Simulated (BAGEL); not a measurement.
# TlBr (SMILES [Br][Tl]), step by step

We compute a structure relaxation (HF/x2c-SVPall-2c), then the energy (RI-MP2/x2c-SVPall-2c) of TlBr. 

Program for the calculation: BAGEL 1.2.2.

2 further runs of the same task are left out: 2 set aside as unsound or not needed.

**What was measured.**

From Huber and Herzberg, Constants of Diatomic Molecules, for the gas: bond length 2.61819 Å.

How close the calculation comes is told below.

## (1) The molecule

TlBr: 2 atoms, total charge 0, spin state singlet. SMILES: `[Br][Tl]`. The bond length is the measured one. The run starts from this shape.

Bond lengths: Br1–Tl2 2.618 Å.

## (2) A structure relaxation at HF/x2c-SVPall-2c (DKH2, density fitting with AutoAux) (run 1)

Contents of job.json:

```json
{ "bagel": [

{
  "title": "molecule",
  "basis": "x2c-svpall-2c.json",
  "df_basis": "x2c-svpall-2c-autoaux.json",
  "dkh": true,
  "geometry": [
    { "atom": "Br", "xyz": [     0.00000000,     0.00000000,     0.00000000 ] },
    { "atom": "Tl", "xyz": [     0.00000000,     0.00000000,     4.94766393 ] }
  ]
},

{
  "title": "optimize",
  "opttype": "energy",
  "internal": false,
  "maxiter": 40,
  "method": [
    { "title": "hf" }
  ]
}

]}
```

The basis set x2c-SVPall-2c is read from a file made from the Basis Set Exchange's data (not shown).

Started as:

```console
$ BAGEL_NUM_THREADS=1 BAGEL job.json > job.out
```

Output:

```text
* using 1 threads per process

  ===============================================================
  ===============================================================

  *** Geometry ***

  { "atom" : "Br", "xyz" : [      0.000000,      0.000000,      0.000000 ] },
  { "atom" : "Tl", "xyz" : [      0.000000,      0.000000,      4.947664 ] },

  Number of auxiliary basis functions:      928

  Since a DF basis is specified, we compute 2- and 3-index integrals:
    o Being stored without compression. Storage requirement is 0.120 GB

  Number of basis functions:      127
  Number of electrons      :      116

    * METHOD: MOLECULE                             0.90

    * Use approximate Hessian for optimization

  *** RHF ***

  === Nuclear Repulsion ===
   572.9976894368

      * DIIS with orbital gradients will be used.

  === RHF iteration (x2c-svpall-2c.json) ===
      0     -22818.61482895          0.37158068           0.51
      1     -22826.33051486          0.06603751           0.51
      2     -22827.17419365          0.00769958           0.52
      3     -22827.23084208          0.00112167           0.51
      4     -22827.23227229          0.00019640           0.51
      5     -22827.23234509          0.00004722           0.50
      6     -22827.23235649          0.00001133           0.51
      7     -22827.23235740          0.00000289           0.52
      8     -22827.23235745          0.00000088           0.51
      9     -22827.23235745          0.00000030           0.51
     10     -22827.23235745          0.00000014           0.51
     11     -22827.23235745          0.00000004           0.51
     12     -22827.23235745          0.00000001           0.52
     13     -22827.23235746          0.00000000           0.52
    * SCF iteration converged.

    * Permanent dipole moment:
           (    0.000000,    -0.000000,    -1.789454) a.u.

  * Nuclear energy gradient

    o Atom   0
        x          0.0000000009
        y          0.0000000134
        z          0.0086159868
    o Atom   1
        x         -0.0000000009
        y         -0.0000000134
        z         -0.0086162077
  * Gradient computed with                              8.03

  === Convergence status ===

                         Maximum     Tolerance   Converged?
  * Gradient            0.008616      0.000010           No
  * Displacement        0.008615      0.000040           No
  * Energy change  -22827.232357      0.000001           No

  *** Geometry optimization started ***
     iter         energy               grad rms       time

      1     -22827.23235746          0.00497451       17.28
      2     -22827.23249237          0.00406608       13.64
      3     -22827.23278165          0.00036500       14.37
      4     -22827.23278428          0.00002970       13.77
      5     -22827.23278429          0.00000010       13.09

  *** Geometry ***

  { "atom" : "Br", "xyz" : [      0.000000,      0.000000,     -0.071486 ] },
  { "atom" : "Tl", "xyz" : [      0.000000,     -0.000000,      4.978553 ] },

    * METHOD: OPTIMIZE                            72.17

  ===============================================================
```

Wall time 74 s (1 thread of AMD EPYC 9R45 (Zen 5), shared host); peak memory 1 GiB.

The path in brief:

```
step  energy from the first frame kept (eV)  largest force (eV/Å)
   0                                 0.0000                0.4431
   1                                -0.0037                0.3621
   2                                -0.0115                0.0325
   3                                -0.0116                0.0027
   4                                -0.0116                0.0000
```

After the run. Bond lengths: Br1–Tl2 2.672 Å.

## (3) The energy at RI-MP2/x2c-SVPall-2c (DKH2, density fitting with AutoAux) (run 2)

Contents of job.json:

```json
{ "bagel": [

{
  "title": "molecule",
  "basis": "x2c-svpall-2c.json",
  "df_basis": "x2c-svpall-2c-autoaux.json",
  "angstrom": false,
  "dkh": true,
  "geometry": [
    { "atom": "Br", "xyz": [     0.00000000,     0.00000000,    -0.07148645 ] },
    { "atom": "Tl", "xyz": [     0.00000000,     0.00000000,     4.97855340 ] }
  ]
},

{
  "title": "hf"
},

{
  "title": "mp2",
  "ncore": 43
}

]}
```

The basis set x2c-SVPall-2c is read from a file made from the Basis Set Exchange's data (not shown).

Started as:

```console
$ BAGEL_NUM_THREADS=1 BAGEL job.json > job.out
```

Output:

```text
* using 1 threads per process

  ===============================================================
  ===============================================================

  *** Geometry ***

  { "atom" : "Br", "xyz" : [      0.000000,      0.000000,     -0.071486 ] },
  { "atom" : "Tl", "xyz" : [      0.000000,      0.000000,      4.978553 ] },

  Number of auxiliary basis functions:      928

  Since a DF basis is specified, we compute 2- and 3-index integrals:
    o Being stored without compression. Storage requirement is 0.120 GB

  Number of basis functions:      127
  Number of electrons      :      116

    * METHOD: MOLECULE                             0.93

  *** RHF ***

  === Nuclear Repulsion ===
   561.3817087008

      * DIIS with orbital gradients will be used.

  === RHF iteration (x2c-svpall-2c.json) ===
      0     -22818.62583692          0.37159396           0.54
      1     -22826.34832472          0.06589560           0.54
      2     -22827.17742165          0.00757697           0.55
      3     -22827.23136615          0.00109275           0.54
      4     -22827.23270307          0.00018859           0.54
      5     -22827.23277231          0.00004707           0.54
      6     -22827.23278334          0.00001120           0.54
      7     -22827.23278422          0.00000292           0.54
      8     -22827.23278427          0.00000086           0.55
      9     -22827.23278428          0.00000028           0.53
     10     -22827.23278428          0.00000014           0.53
     11     -22827.23278428          0.00000004           0.54
     12     -22827.23278428          0.00000001           0.53
     13     -22827.23278428          0.00000000           0.53
    * SCF iteration converged.

    * Permanent dipole moment:
           (   -0.000000,     0.000000,    -1.958295) a.u.

    * METHOD: HF                                   9.64

  *** RHF ***

  === Nuclear Repulsion ===
   561.3817087008

      * DIIS with orbital gradients will be used.

  === RHF iteration (x2c-svpall-2c.json) ===
      0     -22827.23278428          0.00000000           0.53
    * SCF iteration converged.

    * Permanent dipole moment:
           (   -0.000000,     0.000000,    -1.958294) a.u.

  === DF-MP2 calculation ===

    * freezing 43 orbitals
    * 3-index integral transformation done
    * assembly done

      MP2 correlation energy:   -0.5401970563      0.11

      MP2 total energy:       -22827.7729813339

    * METHOD: MP2                                  1.45

  ===============================================================
```

It took 12 s on 1 thread of AMD EPYC 9R45 (Zen 5), shared host; peak memory 0.46 GiB.

## (4) Outcome

| quantity | value |
| --- | --- |
| run 1, HF/x2c-SVPall-2c: total energy at the end | -22827.23278 Eh |
| run 1, HF/x2c-SVPall-2c: bond length | 2.672 Å |
| run 2, RI-MP2/x2c-SVPall-2c: total energy | -22827.77298 Eh |
| run 2, RI-MP2/x2c-SVPall-2c: correlation energy (43 core orbitals frozen) | -540.2 mEh |

In words: The optimisation (run 1, HF/x2c-SVPall-2c) took 5 steps and changed the energy by -0.012 eV. At HF/x2c-SVPall-2c: Experiment gives 2.618 Å for the bond length (Huber and Herzberg, Constants of Diatomic Molecules), so the computed value is 0.054 Å (2.1 %) too high.
